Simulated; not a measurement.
A first try at a convergence test of the k-point mesh of RbAsO₃, space group Pm-3m, using the Python package of the program (0.2.0).

Notebook, run cell by cell (the value of a cell's last expression is shown):

**Cell 1**
```python
import dft
import pandas as pd
```

**Cell 2**
```python
config = {
    "cutoff_ev": 470,
    "occupations": "fixed",
}
```

**Cell 3**
```python
system = (
    dft.Lattice.cubic(3.939416)
    .space_group(221)
    .atom("Rb", (0.0, 0.0, 0.0))
    .atom("As", (0.5, 0.5, 0.5))
    .atom("O", (0.5, 0.5, 0.0))
)
```

**Cell 4**
```python
model = (
    system.calculation()
    .functional(dft.Functional.PBESOL)
    .pseudopotentials("paw")
    .basis(config["cutoff_ev"])
    .occupations(config["occupations"])
    .stress()
)
```

**Cell 5**
```python
rows = []
for value in [(2, 2, 2), (4, 4, 4), (6, 6, 6), (8, 8, 8)]:
    rep = model.kpoints(*value).run(threads=1, backend="cpu").report
    rows.append((value, rep["free_energy_ev"] / len(rep["lattice"]["sites"]), rep["n_iterations"], sum(rep["stress_gpa"][i][i] for i in range(3)) / 3, rep["n_kpoints"]))
```
Output:
```text
RunWarning: iter 1: σ=0 fill of 21 bands saw a band overlap (occupied 8.6449 eV > unoccupied 8.1029 eV) — on an unconverged iterate often a transient of an unconverged empty band; one that stands at the close is told there (band_overlap_at_count); if the run fails to converge, the spectrum is likely genuinely metallic at σ=0 — use a smearing of finite width or the tetrahedron method (which not [...]
RunWarning: a fill by count may have filled part of one level: at k-index 0 the highest filled band, 7.963940 eV, and the lowest empty band, 7.963940 eV, stand 5.063e-14 eV apart, within the solve's uncertainty, 3.162e-4 eV. If they are one level, whatever splits it, however little, can move the result. A smearing (`scf.occupations.method` with a `width`) well over the split that the run's [...]
RunWarning: the bands overlap at the fill by count (21 filled at each k-point of a channel): the highest filled level, 8.497865 eV at k-index 3, stands 0.5339 eV over the lowest empty one, 7.963940 eV at k-index 0, so that a fill of the lowest levels lies lower and no gap is reported. A metal, or a carrier in a host's bands, wants a smearing of finite width or the tetrahedron method [...]
```

**Cell 6**
```python
table = pd.DataFrame(rows, columns=["mesh", "F/atom (eV)", "iterations", "P (GPa)", "k-points"])
table.round(5)
```
Output:
```text
        mesh  F/atom (eV)  iterations  P (GPa)  k-points
0  (2, 2, 2)  -1942.04711           7 -8.56954         4
1  (4, 4, 4)  -1942.01591           7 -7.78086        10
2  (6, 6, 6)  -1942.02205           6 -6.73792        20
3  (8, 8, 8)  -1942.02278           6 -7.32989        35
```

**Cell 7**
```python
# the last row is the reference
for row in rows[:-1]:
    shift = 1000 * (row[1] - rows[-1][1])
    print(f"{row[0]}: {shift:+.2f} meV/atom" + ("  (within 1 meV)" if abs(shift) < 1 else ""))
```
Output:
```text
(2, 2, 2): -24.34 meV/atom
(4, 4, 4): +6.87 meV/atom
(6, 6, 6): +0.72 meV/atom  (within 1 meV)
```

No error stopped it. What is wrong with the input all the same?

The fault: fixed occupations, though the bands overlap at this level of theory. The change:

```diff
--- before
+++ after
@@
     "cutoff_ev": 470,
-    "occupations": "fixed",
+    "occupations": "fermi_dirac",
+    "smearing_width": 0.1,
 }
@@
     .basis(config["cutoff_ev"])
-    .occupations(config["occupations"])
+    .occupations(config["occupations"], width=config["smearing_width"])
     .stress()
```

The cells in order, each with its output:

(earlier cells as before)

**Cell 2**
```python
config = {
    "cutoff_ev": 470,
    "occupations": "fermi_dirac",
    "smearing_width": 0.1,
}
```

**Cell 3**
```python
system = (
    dft.Lattice.cubic(3.939416)
    .space_group(221)
    .atom("Rb", (0.0, 0.0, 0.0))
    .atom("As", (0.5, 0.5, 0.5))
    .atom("O", (0.5, 0.5, 0.0))
)
```

**Cell 4**
```python
model = (
    system.calculation()
    .functional(dft.Functional.PBESOL)
    .pseudopotentials("paw")
    .basis(config["cutoff_ev"])
    .occupations(config["occupations"], width=config["smearing_width"])
    .stress()
)
```

**Cell 5**
```python
rows = []
for value in [(2, 2, 2), (4, 4, 4), (6, 6, 6), (8, 8, 8)]:
    rep = model.kpoints(*value).run(threads=1, backend="cpu").report
    rows.append((value, rep["free_energy_ev"] / len(rep["lattice"]["sites"]), rep["n_iterations"], sum(rep["stress_gpa"][i][i] for i in range(3)) / 3, rep["n_kpoints"]))
```

**Cell 6**
```python
table = pd.DataFrame(rows, columns=["mesh", "F/atom (eV)", "iterations", "P (GPa)", "k-points"])
table.round(5)
```
Output:
```text
        mesh  F/atom (eV)  iterations  P (GPa)  k-points
0  (2, 2, 2)  -1942.08610           6 -8.28066         4
1  (4, 4, 4)  -1942.04170           6 -6.01571        10
2  (6, 6, 6)  -1942.05161           8 -6.30247        20
3  (8, 8, 8)  -1942.04938           8 -5.64972        35
```

**Cell 7**
```python
# the last row is the reference
for row in rows[:-1]:
    shift = 1000 * (row[1] - rows[-1][1])
    print(f"{row[0]}: {shift:+.2f} meV/atom" + ("  (within 1 meV)" if abs(shift) < 1 else ""))
```
Output:
```text
(2, 2, 2): -36.72 meV/atom
(4, 4, 4): +7.69 meV/atom
(6, 6, 6): -2.23 meV/atom
```

Reading the output:
- Pressure is positive in compression.
- At these settings the cell as given stands under about -6 GPa, so it isn't at this functional's equilibrium volume.
- The structure comes from a database of computed cells and needn't be a stable or known phase.
- Shifts are counted from the finest mesh, which is itself no proven limit.

Time and hardware: 10 timed runs behind this (inputs of 5 atoms) took 0.64 to 8.3 s of wall time each (median 1.9 s), on one thread of Arm Neoverse V2. The machines were shared with other jobs. The program was a development build.
